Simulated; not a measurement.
# GaGeH₂ (doublet): correlated methods under varied settings at a displaced geometry (v2)

What do other methods and options give for GaGeH₂ (doublet) at this geometry, and how long do they take?

Method: the settings change from run to run; program: unnamed code, Gaussian basis.

17 further runs of the same task are left out: 1 for a known fault of the program, 1 for a mislabelled method, 4 that didn't finish, 11 set aside as unsound or not needed.

### Step 1. What is computed

The geometry is a PBE0/def2-TZVP stationary point (not a proven minimum) with its atoms shifted at random (size 0.100 Å). No spin-orbit coupling is included. The filled d shell of Ge, Ga may be among the frozen orbitals whatever the setting's name suggests; the logs give the count.

4 atoms, charge 0, spin multiplicity 2.

Atoms are counted from 1 here; the program's logs count them from 0.

Bond lengths: Ge1–Ga2 2.334 Å, Ge1–H3 1.672 Å, Ga2–H4 1.558 Å. Angles: Ga2–Ge1–H3 57.9°, Ge1–Ga2–H4 163.5°.

As a file:

```xyz
4
GaGeH2
Ge    0.0803   -0.0070    1.1571
Ga   -0.0846   -0.0178   -1.1707
H    -0.0080    1.4052    0.2671
H     0.0751    0.3288   -2.6814
```

### Step 2. CCSD(T) on UHF/cc-pVDZ

File in.yaml:

```yaml
crystal:
  periodic: [false, false, false]
  atoms:
    - {symbol: Ge, position_ang: [0.080273, -0.006976, 1.157143]}
    - {symbol: Ga, position_ang: [-0.084602, -0.017799, -1.170653]}
    - {symbol: H, position_ang: [-0.007981, 1.405173, 0.267098]}
    - {symbol: H, position_ang: [0.075127, 0.328835, -2.681365]}
basis:
  gaussian: {orbitals: cc-pVDZ}
magnetization: {spin_polarized: true, initial_magnetization: 1}
correlation: {method: ccsd_t, electrons: outside_noble_gas}
scf: {lower_state_search: off}
```

Command:

```bash
$ dft run in.yaml --threads 1 --pin off --events-out ev --progress --plain --max-ram 2393MiB
```

The log of the run, shortened:

```text
Functional definition: HF
  name "HF"
  cite "Fock, Z. Phys. 61, 126 (1930) doi:10.1007/BF01340294"
  parent pbe
[...]
738 factors; integrals over basis functions are off by at most 1.1e-3 eV
[...]
mean field -108836.42089361 eV, -3999.6646958645 hartree, gradient 8.1e-6 eV, S^2 0.761896; 0 other end points of the search recorded, 0 dependent functions left out
28 core orbitals not correlated: weight in the atoms' cores, before any rotation towards them, 0.998 or more for the frozen orbitals, at most 0.001 for the correlated occupied ones
reference -108836.42089361 eV, -3999.6646958645 hartree; 5, 4 occupied and 31, 32 virtual orbitals, 738 factors
second order -3.65469538 eV of doubles, -0.00000000 eV of singles
cycle   1  -4.25129607 eV  change   -6.0e-1 eV  update   7.5e-2
[...]
cycle  14  -4.51175084 eV  change    1.9e-6 eV  update   2.8e-6
perturbative correction -0.17216052 eV, -0.0063267824 hartree
Total energy: -108841.10480497 eV, -3999.8368264321 hartree
Checks for a lower state left out: stability, starts, cluster_reference, orbital_swaps, neighbouring_geometries, increment
```

Run time: 1.6 s. Hardware: 1 thread of Intel Xeon Platinum 8488C, shared host.

From the report: ⟨S²⟩ of the determinant 0.762 (pure doublet: 0.75); correlation -4.6839 eV; T1 0.022; largest double amplitude 0.07.

### Step 3. HF/cc-pVDZ

Changes to in.yaml since step 2:

```diff
@@ -9,4 +9,5 @@
   gaussian: {orbitals: cc-pVDZ}
-magnetization: {spin_polarized: true, initial_magnetization: 1}
-correlation: {method: ccsd_t, electrons: outside_noble_gas}
+magnetization: {spin_polarized: false, initial_magnetization: 1}
+hamiltonian: {xc: hf}
 scf: {lower_state_search: off}
+output: {orbitals: {seedname: orbitals}}
```

Same command.

The log of the run:

```text
Functional definition: HF
  name "HF"
  cite "Fock, Z. Phys. 61, 126 (1930) doi:10.1007/BF01340294"
  parent pbe
  exchange = exact_x
  correlation = 0
these checks for a lower state are left out or cut short: stability, starts, cluster_reference, orbital_swaps, neighbouring_geometries, increment
738 factors; integrals over basis functions are off by at most 1.1e-3 eV
mean field evaluation 1: about -108835.8742 eV, gradient 8.0e0 eV
mean field evaluation 2: about -108835.8782 eV, gradient 8.0e0 eV
mean field evaluation 4: about -108836.3408 eV, gradient 1.2e0 eV
mean field evaluation 8: about -108836.3517 eV, gradient 3.6e-2 eV
mean field -108836.35168328 eV, -3999.6621524317 hartree, gradient 2.8e-6 eV, S^2 0.750000; 0 other end points of the search recorded, 0 dependent functions left out
reference -108836.35168328 eV, -3999.6621524317 hartree; 33, 32 occupied and 31, 32 virtual orbitals, 738 factors
Total energy: -108836.35168328 eV, -3999.6621524317 hartree
Checks for a lower state left out: stability, starts, cluster_reference, orbital_swaps, neighbouring_geometries, increment
```

Wall time 1 s (1 thread of Intel Xeon Platinum 8488C, shared host).

### Step 4. MP2 on UHF/6-31G*

File in.yaml:

```yaml
crystal:
  periodic: [false, false, false]
  atoms:
    - {symbol: Ge, position_ang: [0.080273, -0.006976, 1.157143]}
    - {symbol: Ga, position_ang: [-0.084602, -0.017799, -1.170653]}
    - {symbol: H, position_ang: [-0.007981, 1.405173, 0.267098]}
    - {symbol: H, position_ang: [0.075127, 0.328835, -2.681365]}
basis:
  gaussian: {orbitals: "6-31G*"}
magnetization: {spin_polarized: true, initial_magnetization: 1}
correlation: {method: mp2, electrons: outside_noble_gas}
scf: {lower_state_search: light}
output: {forces: true}
```

Same command.

The log of the run, shortened:

```text
Functional definition: HF
  name "HF"
  cite "Fock, Z. Phys. 61, 126 (1930) doi:10.1007/BF01340294"
  parent pbe
[...]
685 factors; integrals over basis functions are off by at most 5.7e-4 eV
[...]
mean field -108822.60632773 eV, -3999.1570199322 hartree, gradient 9.5e-6 eV, S^2 0.761594; 2 other end points of the search recorded, 0 dependent functions left out
28 core orbitals not correlated: weight in the atoms' cores, before any rotation towards them, 0.998 or more for the frozen orbitals, at most 0.001 for the correlated occupied ones
reference -108822.60632773 eV, -3999.1570199322 hartree; 5, 4 occupied and 41, 42 virtual orbitals, 685 factors
second order -3.27057555 eV of doubles, -0.00000000 eV of singles
[...]
Total energy: -108825.87690328 eV, -3999.2772113668 hartree
Atom 0 at     0.080273    -0.006976     1.157143 Å, force    -0.031802    -0.280382     0.576758 eV/Å
Atom 1 at    -0.084602    -0.017799    -1.170653 Å, force     0.040251    -0.369759     0.046694 eV/Å
Atom 2 at    -0.007981     1.405173     0.267098 Å, force     0.021727     0.451292    -0.087671 eV/Å
Atom 3 at     0.075127     0.328835    -2.681365 Å, force    -0.030176     0.198849    -0.535781 eV/Å
Dipole moment:    -0.029280    -0.012809    -0.345003 e Å
```

Run time: 3.6 s. Hardware: 1 thread of Intel Xeon Platinum 8488C, shared host.

From the report: ⟨S²⟩ of the determinant 0.762 (pure doublet: 0.75).

### Step 5. CCSD(T)/cc-pVDZ

Changes to in.yaml since step 4:

```diff
@@ -8,6 +8,6 @@
 basis:
-  gaussian: {orbitals: "6-31G*"}
+  gaussian: {orbitals: cc-pVDZ}
 magnetization: {spin_polarized: true, initial_magnetization: 1}
-correlation: {method: mp2, electrons: outside_noble_gas}
-scf: {lower_state_search: light}
-output: {forces: true}
+hamiltonian: {xc: {name: PBE}}
+correlation: {method: ccsd_t, electrons: valence}
+scf: {lower_state_search: full}
```

Same command.

The log of the run, shortened:

```text
Functional definition: PBE
  name "PBE"
  cite "Perdew, Burke & Ernzerhof, Phys. Rev. Lett. 77, 3865 (1996) doi:10.1103/PhysRevLett.77.3865"
  parent pbe
[...]
738 factors; integrals over basis functions are off by at most 1.1e-3 eV
[...]
mean field -108909.21466415 eV, -4002.3398175905 hartree, gradient 2.7e-6 eV, S^2 0.752238; 6 other end points of the search recorded, 0 dependent functions left out
18 core orbitals not correlated: weight in the atoms' cores, before any rotation towards them, 1.000 or more for the frozen orbitals, at most 0.000 for the correlated occupied ones
reference -108835.34742392 eV, -3999.6252465810 hartree; 15, 14 occupied and 31, 32 virtual orbitals, 738 factors
second order -5.40627388 eV of doubles, -0.86350489 eV of singles
cycle   1  -6.23941629 eV  change    2.6e-3 eV  update   8.1e-2
[...]
cycle  11  -6.55660536 eV  change   -8.9e-6 eV  update   1.9e-5
perturbative correction -0.30468298 eV, -0.0111968932 hartree
Total energy: -108842.20871227 eV, -3999.8773942770 hartree
```

Run time: 9 s. Hardware: 1 thread of Intel Xeon Platinum 8488C, shared host.

From the report: ⟨S²⟩ of the determinant 0.752 (pure doublet: 0.75); correlation -6.8613 eV; T1 0.020; largest double amplitude 0.07. The orbitals are Kohn-Sham ones, so correlation energy and T1 don't compare with those on Hartree-Fock orbitals.

### Step 6. MRCISD+Q(relaxed)(1,2)/STO-3G

File in.yaml:

```yaml
crystal:
  periodic: [false, false, false]
  atoms:
    - {symbol: Ge, position_ang: [0.080273, -0.006976, 1.157143]}
    - {symbol: Ga, position_ang: [-0.084602, -0.017799, -1.170653]}
    - {symbol: H, position_ang: [-0.007981, 1.405173, 0.267098]}
    - {symbol: H, position_ang: [0.075127, 0.328835, -2.681365]}
basis:
  gaussian: {orbitals: STO-3G}
magnetization: {spin_polarized: false, initial_magnetization: 1}
correlation: {method: fic_mrcisd_q_relaxed, electrons: valence, active_space: {window: {electrons: 1, orbitals: 2}}}
```

Same command.

The log of the run, shortened:

```text
Functional definition: HF
  name "HF"
  cite "Fock, Z. Phys. 61, 126 (1930) doi:10.1007/BF01340294"
  parent pbe
[...]
376 factors; integrals over basis functions are off by at most 5.5e-5 eV
[...]
mean field -107588.60498101 eV, -3953.8083068764 hartree, gradient 1.9e-6 eV, S^2 0.750000; 10 other end points of the search recorded, 0 dependent functions left out
reference -107588.60498101 eV, -3953.8083068764 hartree; 33, 32 occupied and 5, 6 virtual orbitals, 376 factors
state -107588.60498101 eV, -3953.8083068764 hartree
contracted CI cycle   1: correlation 0.00000000 eV, 0.0000000000 hartree, residual 8.80e0 eV
contracted CI cycle   2: correlation -2.48725253 eV, -0.0914048446 hartree, residual 2.23e0 eV
contracted CI cycle   3: correlation -2.71079591 eV, -0.0996199122 hartree, residual 7.64e-1 eV
contracted CI cycle   4: correlation -2.74083883 eV, -0.1007239692 hartree, residual 3.97e-1 eV
[...]
contracted CI cycle   9: correlation -2.74942227 eV, -0.1010394047 hartree, residual 5.31e-2 eV
contracted CI cycle  10: correlation -2.74951132 eV, -0.1010426773 hartree, residual 2.96e-2 eV
contracted CI cycle  11: correlation -2.74953805 eV, -0.1010436598 hartree, residual 1.94e-2 eV
contracted CI cycle  12: correlation -2.74955074 eV, -0.1010441261 hartree, residual 1.35e-2 eV
contracted CI cycle  13: correlation -2.74955829 eV, -0.1010444036 hartree, residual 9.63e-3 eV
contracted CI cycle  14: correlation -2.74956181 eV, -0.1010445329 hartree, residual 6.09e-3 eV
contracted CI cycle  15: correlation -2.74956307 eV, -0.1010445792 hartree, residual 3.82e-3 eV
contracted CI cycle  16: correlation -2.74956348 eV, -0.1010445941 hartree, residual 2.49e-3 eV
state -107588.60498101 eV, -3953.8083068764 hartree; corrected -107591.72641866 eV, -3953.9230175941 hartree
WARN: 1 active orbitals are nearly empty or full. The corrections depend on them more than the energy does, and are more stable in an active space without them
Total energy: -107591.72641866 eV, -3953.9230175941 hartree
```

Run time: 7.5 s. Hardware: 1 thread of Intel Xeon Platinum 8488C, shared host.

From the report: 2 determinants; active occupations 1.00, 0.00. The report marks this result as in doubt.

### Step 7. BCCD on UHF/cc-pVDZ

File in.yaml:

```yaml
crystal:
  periodic: [false, false, false]
  atoms:
    - {symbol: Ge, position_ang: [0.080273, -0.006976, 1.157143]}
    - {symbol: Ga, position_ang: [-0.084602, -0.017799, -1.170653]}
    - {symbol: H, position_ang: [-0.007981, 1.405173, 0.267098]}
    - {symbol: H, position_ang: [0.075127, 0.328835, -2.681365]}
basis:
  gaussian: {orbitals: cc-pVDZ}
magnetization: {spin_polarized: true, initial_magnetization: 1}
correlation: {method: bccd, electrons: outside_noble_gas}
scf: {lower_state_search: off}
```

The command is unchanged.

The log of the run, shortened:

```text
Functional definition: HF
  name "HF"
  cite "Fock, Z. Phys. 61, 126 (1930) doi:10.1007/BF01340294"
  parent pbe
[...]
738 factors; integrals over basis functions are off by at most 1.1e-3 eV
[...]
mean field -108836.42089361 eV, -3999.6646958645 hartree, gradient 8.1e-6 eV, S^2 0.761896; 0 other end points of the search recorded, 0 dependent functions left out
28 core orbitals not correlated: weight in the atoms' cores, before any rotation towards them, 0.998 or more for the frozen orbitals, at most 0.001 for the correlated occupied ones
reference -108836.42089361 eV, -3999.6646958645 hartree; 5, 4 occupied and 31, 32 virtual orbitals, 738 factors
second order -3.65469538 eV of doubles, -0.00000000 eV of singles
cycle   1  -4.26624012 eV  change   -6.1e-1 eV  update   7.5e-2
[...]
cycle  14  -4.50257445 eV  change    5.0e-6 eV  update   5.2e-6
Total energy: -108840.92346806 eV, -3999.8301624236 hartree
Checks for a lower state left out: stability, starts, cluster_reference, orbital_swaps, neighbouring_geometries, increment
```

Wall time 1.9 s (1 thread of Intel Xeon Platinum 8488C, shared host).

From the report: ⟨S²⟩ of the determinant 0.762 (pure doublet: 0.75); correlation -4.5026 eV; largest double amplitude 0.07.

### Step 8. BCCD(T) on ROHF/def2-SVP

Changes to in.yaml since step 7:

```diff
@@ -8,5 +8,5 @@
 basis:
-  gaussian: {orbitals: cc-pVDZ}
-magnetization: {spin_polarized: true, initial_magnetization: 1}
-correlation: {method: bccd, electrons: outside_noble_gas}
+  gaussian: {orbitals: def2-SVP}
+magnetization: {spin_polarized: false, initial_magnetization: 1}
+correlation: {method: bccd_t, electrons: outside_noble_gas}
 scf: {lower_state_search: off}
```

The command is unchanged.

The log of the run, shortened:

```text
Functional definition: HF
  name "HF"
  cite "Fock, Z. Phys. 61, 126 (1930) doi:10.1007/BF01340294"
  parent pbe
[...]
740 factors; integrals over basis functions are off by at most 1.1e-3 eV
[...]
mean field -108824.14640737 eV, -3999.2136168150 hartree, gradient 2.8e-6 eV, S^2 0.750000; 0 other end points of the search recorded, 0 dependent functions left out
28 core orbitals not correlated: weight in the atoms' cores, before any rotation towards them, 0.998 or more for the frozen orbitals, at most 0.002 for the correlated occupied ones
reference -108824.14640737 eV, -3999.2136168150 hartree; 5, 4 occupied and 41, 42 virtual orbitals, 740 factors
second order -3.73936305 eV of doubles, -0.03862931 eV of singles
cycle   1  -4.37146030 eV  change   -5.9e-1 eV  update   7.3e-2
[...]
cycle  14  -4.59348074 eV  change    4.5e-6 eV  update   4.4e-6
perturbative correction -0.18874428 eV, -0.0069362242 hartree
Total energy: -108828.92863238 eV, -3999.3893603429 hartree
Checks for a lower state left out: stability, starts, cluster_reference, orbital_swaps, neighbouring_geometries, increment
```

It took 2.1 s on 1 thread of Intel Xeon Platinum 8488C, shared host.

From the report: correlation -4.7822 eV; largest double amplitude 0.07.

### Step 9. BCCD on ROHF/cc-pVDZ

Changes to in.yaml since step 8:

```diff
@@ -8,5 +8,5 @@
 basis:
-  gaussian: {orbitals: def2-SVP}
+  gaussian: {orbitals: cc-pVDZ}
 magnetization: {spin_polarized: false, initial_magnetization: 1}
-correlation: {method: bccd_t, electrons: outside_noble_gas}
+correlation: {method: bccd, electrons: outside_noble_gas, diis_vectors: 2}
 scf: {lower_state_search: off}
```

Launched as before.

The log of the run, shortened:

```text
Functional definition: HF
  name "HF"
  cite "Fock, Z. Phys. 61, 126 (1930) doi:10.1007/BF01340294"
  parent pbe
[...]
738 factors; integrals over basis functions are off by at most 1.1e-3 eV
[...]
mean field -108836.35168328 eV, -3999.6621524317 hartree, gradient 2.8e-6 eV, S^2 0.750000; 0 other end points of the search recorded, 0 dependent functions left out
28 core orbitals not correlated: weight in the atoms' cores, before any rotation towards them, 0.998 or more for the frozen orbitals, at most 0.002 for the correlated occupied ones
reference -108836.35168328 eV, -3999.6621524317 hartree; 5, 4 occupied and 31, 32 virtual orbitals, 738 factors
second order -3.69937660 eV of doubles, -0.03813500 eV of singles
cycle   1  -4.34468753 eV  change   -6.1e-1 eV  update   7.3e-2
[...]
cycle  17  -4.56988433 eV  change    1.4e-7 eV  update   7.4e-6
Total energy: -108840.92156761 eV, -3999.8300925832 hartree
Checks for a lower state left out: stability, starts, cluster_reference, orbital_swaps, neighbouring_geometries, increment
```

Run time: 1.9 s. Hardware: 1 thread of Intel Xeon Platinum 8488C, shared host.

From the report: correlation -4.5699 eV; largest double amplitude 0.07.

### Step 10. CCSD/cc-pVDZ

Changes to in.yaml since step 9:

```diff
@@ -8,5 +8,7 @@
 basis:
-  gaussian: {orbitals: cc-pVDZ}
+  gaussian: {orbitals: cc-pVDZ, point_charges: [{charge: 1.00, position_ang: [4.629, -0.405, 0.672]}]}
 magnetization: {spin_polarized: false, initial_magnetization: 1}
-correlation: {method: bccd, electrons: outside_noble_gas, diis_vectors: 2}
-scf: {lower_state_search: off}
+hamiltonian: {xc: {name: PBE}}
+correlation: {method: ccsd, electrons: valence}
+accuracy: high
+scf: {lower_state_search: full}
```

Same command.

The log of the run, shortened:

```text
Functional definition: PBE
  name "PBE"
  cite "Perdew, Burke & Ernzerhof, Phys. Rev. Lett. 77, 3865 (1996) doi:10.1103/PhysRevLett.77.3865"
  parent pbe
[...]
1346 factors; integrals over basis functions are off by at most 4.6e-9 eV
[...]
mean field -108909.32938341 eV, -4002.3440334453 hartree, gradient 2.6e-8 eV, S^2 0.750000; 7 other end points of the search recorded, 0 dependent functions left out
18 core orbitals not correlated: weight in the atoms' cores, before any rotation towards them, 1.000 or more for the frozen orbitals, at most 0.000 for the correlated occupied ones
reference -108835.45492486 eV, -3999.6291971678 hartree; 15, 14 occupied and 31, 32 virtual orbitals, 1346 factors
second order -5.40251590 eV of doubles, -0.88978020 eV of singles
cycle   1  -6.26598063 eV  change   -1.0e-3 eV  update   8.1e-2
[...]
cycle  27  -6.58120797 eV  change  -2.3e-10 eV  update   2.8e-9
Total energy: -108842.03613283 eV, -3999.8710520997 hartree
```

Run time: 22 s. Hardware: 1 thread of Intel Xeon Platinum 8488C, shared host; peak memory 0.32 GiB.

From the report: correlation -6.5812 eV; T1 0.021; largest double amplitude 0.07. The orbitals are Kohn-Sham ones, so correlation energy and T1 don't compare with those on Hartree-Fock orbitals.

### Step 11. The runs in one table

Where basis and cores are those of an earlier UCCSDT(Q)/cc-pVDZ run (-108841.1517 eV), and the state is the same kind, the miss against it is given. † marks a result that the program doubts.

```
                                                level         correlated  functions   energy (eV)  from UCCSDT(Q) (meV)   time
                               CCSD(T) on UHF/cc-pVDZ  outside noble gas         64  -108841.1048                  46.9  1.6 s
                                           HF/cc-pVDZ                            64  -108836.3517                4800.0    1 s
                                    MP2 on UHF/6-31G*  outside noble gas         74  -108825.8769                        3.6 s
                    CCSD(T)/cc-pVDZ (on PBE orbitals)            valence         64  -108842.2087                          9 s
                      MRCISD+Q(relaxed)(1,2)/STO-3G †            valence         38  -107591.7264                        7.5 s
                                  BCCD on UHF/cc-pVDZ  outside noble gas         64  -108840.9235                 228.3  1.9 s
                             BCCD(T) on ROHF/def2-SVP  outside noble gas         74  -108828.9286                        2.1 s
                                 BCCD on ROHF/cc-pVDZ  outside noble gas         64  -108840.9216                 230.2  1.9 s
CCSD/cc-pVDZ (beside a point charge, on PBE orbitals)            valence         64  -108842.0361                         22 s
```

### Step 12. What came out

```
quantity                                                        value
    runs                                                            9
quickest                                              HF/cc-pVDZ, 1 s
 slowest  CCSD/cc-pVDZ (beside a point charge, on PBE orbitals), 22 s
```

What this shows: Total energies in different bases, with other cores or another treatment of relativity can't be set against each other. CCSD/cc-pVDZ (beside a point charge, on PBE orbitals) took 22 times as long as HF/cc-pVDZ; the jobs differ in more than the method. Among the correlated runs with a miss given, it spans +47 to +230 meV. Hartree-Fock, CASSCF and CASCI lack dynamic correlation by design.
